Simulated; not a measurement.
# NbZn3: stress in a strained cell, part 2 of 2

Aim: deform NbZn3 (zz strain of -1 %) and compute stress, forces and field gradients with LAPW, PAW and all-electron datasets made for the crystal.

DFT PBEsol; a database cell (COD). «Crystal datasets» are all-electron PAW datasets made for this crystal.

## 5. Datasets made for this crystal

input.yaml reads:

```yaml
crystal:
  lattice:
    - [3.934, 0.0, 0.0]
    - [0.0, 3.934, 0.0]
    - [0.0, 0.0, 3.89466]
  atoms:
    - { symbol: Nb, position: [0.0, 0.0, 0.0] }
    - { symbol: Zn, position: [0.0, 0.5, 0.5] }
    - { symbol: Zn, position: [0.5, 0.0, 0.5] }
    - { symbol: Zn, position: [0.5, 0.5, 0.0] }
kpoints:
  mp_grid: { grid: [10, 10, 10] }
scf:
  occupations: { method: fermi_dirac, width: 0.05 }
hamiltonian:
  xc: pbesol
  pseudopotentials: { kind: all_electron, datasets: crystal }
output:
  forces: true
  stress: true
  eigenvalues: true
  efg: { contact_densities: true }
```

Started as:

```sh
$ dft run input.yaml --threads 1 --pin off --max-ram 4096MiB --backend cpu --events-out ev --progress --plain --runs-dir out
```

The program printed:

```text
hamiltonian.pseudopotentials.datasets: crystal makes datasets for this crystal and solves the spheres of its atoms anew in each pass: cutoff 260.0 eV, the density's 1040.0 eV; for an error of 0.50 meV an atom under PBE, 2.0 meV for the cell; an energy difference from a run of another recipe may be off by several times the error for the cell, under r2SCAN by more, where some 0.1 meV an atom stays at smaller errors; Zn in spheres of 1.376 Å, 12 of its electrons in bands; Nb in spheres of 1.376 Å, 13 of its electrons in bands
Nb: output.efg is read without spin–orbit coupling, which moves field gradients at and beside such atoms by some per cent and up to a factor of two; PAW files take it under magnetization.noncollinear and magnetization.spin_orbit
Engine: dft
Pseudopotentials: kind: all_electron
Pseudopotential: Nb, paw, valence charge 13, recommended cutoff 260 eV (normal), Koelling and Harmon's equation, gaussian nucleus
Pseudopotential: Zn, paw, valence charge 12, recommended cutoff 260 eV (normal), Koelling and Harmon's equation, gaussian nucleus
Functional definition: PBEsol
  exchange = pbesol_x
  correlation = pbesol_c
Crystal: 4 atoms, lattice volume = 60.275 Å³
Basis set: ecut = 260 eV, 587 PW (Γ), exchange–correlation on 48×48×48 points (8 copies of the dense FFT grid, shifted against one another)
Bands: 30, of which v1, the nominal top of the filled ones, is band 25 counted from 1 (24 counted from 0)
Symmetry: 16 space group operations
Space group: P4/mmm (ITA 123), of the structure as read, at distance tolerance 3.9e-5 Å
k-points: 126 of 1000
Non-local potential: Nb, projectors of the file, l = 0: 2, l = 1: 2, l = 2: 2
Non-local potential: Zn, projectors of the file, l = 0: 1, l = 1: 1, l = 2: 2
PAW form: soft (Blöchl's): semilocal exchange-correlation on the pseudo side does not see the compensation charge
PAW one-centre angular grid: Nb, 590 points (default); XC on its mesh's 1889 points in the sphere
PAW one-centre angular grid: Zn, 590 points (default); XC on its mesh's 1925 points in the sphere
Initial density: superposition of atomic densities (neutral atoms: chi_scale 0, normalization atom)
Initial wavefunctions: pseudopotential atomic-orbital guess
Functional: x = pbesol(κ = 0.804, μ = 0.12345679012345678), c = pbesol(β = 0.046)
iter 1 solved again at ethr=6.66e-3 eV; its pass at ethr=1.00e-1 eV (dr2=3.27e0 eV) is discarded
SCF iter   1: F=—  HF=-250395.153742 eV  |F-HF|=—  |Δ(HF+E_count)|=         —  Δρ=6.70e-2  dr2=3.16e0  ethr=6.66e-3  ⟨swp⟩=2.0  Hψ=18061  notcnv=0
preconditioner: auto → Kerker (q_TF=auto, 2.636 Å⁻¹)  [metal: Δε(μ)=0.014 eV  Ē_g=11.731 eV  σ=0.050 eV  W_gap=0.07  n_scr=18 (ndim 8)  ℏωp=32.8 eV  f_vac=0.000  D(μ)=1.13/eV (n_scr^D=6)]
SCF iter   2: F=—  HF=-250394.622657 eV  |F-HF|=—  |Δ(HF+E_count)|=   5.31e-1  Δρ=3.66e-2  dr2=1.03e0  ethr=6.45e-3  ⟨swp⟩=2.0  Hψ=7562  notcnv=0
SCF iter   3: F=—  HF=-250394.436599 eV  |F-HF|=—  |Δ(HF+E_count)|=   1.86e-1  Δρ=2.01e-2  dr2=3.40e-1  ethr=2.10e-3  ⟨swp⟩=3.3  Hψ=8689  notcnv=0
SCF iter   4: F=—  HF=-250394.339566 eV  |F-HF|=—  |Δ(HF+E_count)|=   9.70e-2  Δρ=9.36e-3  dr2=9.78e-2  ethr=6.95e-4  ⟨swp⟩=3.0  Hψ=9119  notcnv=0
iter 5 solved again at ethr=1.94e-5 eV; its pass at ethr=2.00e-4 eV (dr2=9.53e-3 eV) is discarded
SCF iter   5: F=—  HF=-250394.340526 eV  |F-HF|=—  |Δ(HF+E_count)|=   9.60e-4  Δρ=3.30e-3  dr2=9.56e-3  ethr=1.94e-5  ⟨swp⟩=2.3  Hψ=15742  notcnv=0  defer=1
SCF iter   6: F=—  HF=-250394.340139 eV  |F-HF|=—  |Δ(HF+E_count)|=   3.87e-4  Δρ=1.35e-3  dr2=1.64e-3  ethr=1.94e-5  ⟨swp⟩=3.0  Hψ=7333  notcnv=0  defer=1
SCF iter   7: F=—  HF=-250394.340248 eV  |F-HF|=—  |Δ(HF+E_count)|=   1.09e-4  Δρ=5.52e-4  dr2=2.28e-4  ethr=3.34e-6  ⟨swp⟩=3.0  Hψ=8754  notcnv=0
SCF iter   8: F=—  HF=-250394.340197 eV  |F-HF|=—  |Δ(HF+E_count)|=   5.08e-5  Δρ=2.38e-4  dr2=6.10e-5  ethr=4.66e-7  ⟨swp⟩=3.5  Hψ=9425  notcnv=0
SCF iter   9: F=—  HF=-250394.340177 eV  |F-HF|=—  |Δ(HF+E_count)|=   1.97e-5  Δρ=1.06e-4  dr2=1.40e-5  ethr=1.25e-7  ⟨swp⟩=3.0  Hψ=8089  notcnv=0
SCF iter  10: F=—  HF=-250394.340174 eV  |F-HF|=—  |Δ(HF+E_count)|=   3.11e-6  Δρ=5.45e-5  dr2=2.48e-6  ethr=2.85e-8  ⟨swp⟩=3.1  Hψ=7561  notcnv=0
SCF iter  11: F=—  HF=-250394.340174 eV  |F-HF|=—  |Δ(HF+E_count)|=   1.62e-7  Δρ=2.05e-5  dr2=4.28e-7  ethr=5.07e-9  ⟨swp⟩=3.2  Hψ=7878  notcnv=0
SCF iter  12: F=-250394.340174 eV  HF=-250394.340174 eV  |F-HF|=9.66e-9  |Δ(HF+E_count)|=   1.32e-7  Δρ=4.94e-6  dr2=1.17e-8  ethr=8.74e-10  ⟨swp⟩=3.0  Hψ=8017  notcnv=0
SCF 1 converged in 12 iterations: F = -250394.340175 eV  dr2 = 1.17e-8
  Residual-converged pass: ⟨swp⟩=3.6  Hψ=9565  notcnv=0  max |occ|·‖R‖ = 6.6e-6 eV (tolerance 6.7e-6 eV)  dr2=1.16e-8  dr2_onsite=1.42e-8  max |Δocc| = 8.2e-10
SCF converged after 12 iterations
Free energy (F): -250394.340175 eV
Harris-Foulkes:  -250394.340175 eV  (|F-HF|=9.66e-9)
Internal energy: -250394.331015 eV  (E = F + TS)
E sigma→0 (E₀):  -250394.335595 eV
Entropy (-TS):   -0.009160 eV (-2.290 meV/atom)
Past the cutoff: the bands carry plane waves up to 1.75 times it, of which those up to 1.5 times it add -0.000208 eV an atom, each by itself; the spheres take 0.000201 eV an atom off the energy for waves past 1.75 times it
By the cutoff:   a pressure is off by up to 0.007 GPa (1.2 times the spheres' own share and the shells' term, over an atom's volume, and 0.004 GPa: a bound that held against runs at twice the plane waves)
Past the cutoffs: a stress includes 0.0002 GPa for waves and charges beyond them, in addition to the slope of what the spheres take
In the spheres:  the bands' charges fall short by 1.1e-6 e at most (sound up to 1e-3)
Fermi energy:    15.962594 eV
--- Per-component energies (eV) ---
  The terms above E_closure are by the made datasets' own strengths, without shells solved beside the bands.
--- Forces (eV/Å), atoms counted from 1 ---
  atom   1  Nb    -0.00000000     0.00000000     0.00000000
  atom   2  Zn     0.00000000    -0.00000000     0.00000000
  atom   3  Zn     0.00000000    -0.00000000     0.00000000
  atom   4  Zn     0.00000000     0.00000000     0.00000000
  max |Σ_I F_I| component: 1.77e-30 eV/Å
--- Stress (GPa, compression-positive) ---
       -4.655824       0.000000       0.000000
        0.000000      -4.655824       0.000000
        0.000000       0.000000      -3.492182
  P = ⅓ Tr σ = -4.2679 GPa (-42.679 kbar)
--- PAW observables at the nuclei: V_zz in 10²¹ V/m², potentials from the cell's mean, atoms counted from 1 ---
  atom   1  Nb V_zz =    -0.621988   η = 0.0000   by run symmetry: allowed
            electrostatic potential = -6138.683618 V   contact ρ = 540076.364952 e/Å³
  atom   2  Zn V_zz =    +6.510240   η = 0.0063   by run symmetry: allowed
            electrostatic potential = -3947.719767 V   contact ρ = 166354.811513 e/Å³
  atom   3  Zn V_zz =    +6.510240   η = 0.0063   by run symmetry: allowed
            electrostatic potential = -3947.719767 V   contact ρ = 166354.811517 e/Å³
  atom   4  Zn V_zz =    +6.479022   η = 0.0000   by run symmetry: allowed
            electrostatic potential = -3947.707051 V   contact ρ = 166354.632261 e/Å³
--- Band table (eV; the first three rows and the last of 126) ---
  k-point 0: bands = ["-38.5387", "-14.6407", "-14.6407", "-14.6286", "6.7034", "8.4450", "8.5282", "8.5398", "8.5564", "8.5564", "8.5606", "9.2531", "9.2531", "9.2676", "9.5528", "9.5639", "9.7852", "9.8423", "9.8499", "9.8499", "14.5736", "14.6533", "16.3528", "16.3528", "16.5159", "17.4713", "17.5104"]
  k-point 1: bands = ["-38.5385", "-14.6405", "-14.6405", "-14.6340", "6.8147", "8.4700", "8.5635", "8.5647", "8.5751", "8.5799", "8.5799", "9.2546", "9.2619", "9.2619", "9.5483", "9.5541", "9.7703", "9.8093", "9.8093", "9.8423", "14.2384", "14.5944", "16.1015", "16.1015", "16.5572", "17.4693", "17.8098"]
  k-point 2: bands = ["-38.5379", "-14.6482", "-14.6400", "-14.6400", "7.1403", "8.5404", "8.6163", "8.6312", "8.6491", "8.6491", "8.6621", "9.2178", "9.2839", "9.2839", "9.5060", "9.5567", "9.6979", "9.6979", "9.7270", "9.8424", "13.2294", "14.6540", "15.6589", "15.6589", "16.7598", "17.4640", "18.4241"]
  k-point 125: bands = ["-38.5331", "-14.6762", "-14.6762", "-14.6697", "8.4220", "8.4220", "8.4240", "8.5854", "9.0701", "9.0909", "9.0909", "9.2639", "9.2701", "9.2701", "9.3712", "9.3859", "9.7817", "9.7817", "9.7886", "13.0851", "13.0851", "13.1296", "13.4826", "14.9468", "14.9468", "14.9945", "18.0509"]
```

Run time: 48 s. Hardware: 1 thread of Arm Neoverse V1, shared host; peak memory 0.93 GiB.

This run gives: pressure -4.27 GPa; no gap; Vzz Nb1 -0.62 (η = 0.00), Zn2 6.51 (η = 0.01), Zn4 6.48 (η = 0.00) (10²¹ V/m²).

## 6. Side by side

Stress (GPa, compression positive):

```csv
method,xx,yy,zz,yz,xz,xy
LAPW,-4.66,-4.66,-3.49,0.00,0.00,0.00
PAW,-4.67,-4.67,-3.50,0.00,0.00,0.00
crystal datasets,-4.66,-4.66,-3.49,0.00,0.00,0.00
```

| method | pressure (GPa) | Vzz Nb1 (10²¹ V/m²) | Vzz Zn2 (10²¹ V/m²) | Vzz Zn4 (10²¹ V/m²) | SCF cycles, by the record's count |
| --- | --- | --- | --- | --- | --- |
| LAPW | -4.27 | – | – | – | 11 |
| PAW | -4.28 | -0.62 | 6.50 | 6.46 | 9 |
| crystal datasets | -4.27 | -0.62 | 6.51 | 6.48 | 12 |

## 7. Results

This closing draws on all 2 parts.

| quantity | value |
| --- | --- |
| pressure | LAPW -4.27, PAW -4.28, crystal datasets -4.27 GPa |
| largest shear or deviatoric stress (LAPW) | 0.78 GPa |

The largest part of the stress beyond the pressure is 0.78 GPa in size, in the zz component; the atoms are carried along and not relaxed. No run of the undeformed cell stands beside it, so pressure and stress hold what the given cell had before the change, as far as its symmetry allows. PAW: stress within 0.01 GPa of LAPW. Crystal datasets: stress within 0.01 GPa of LAPW.
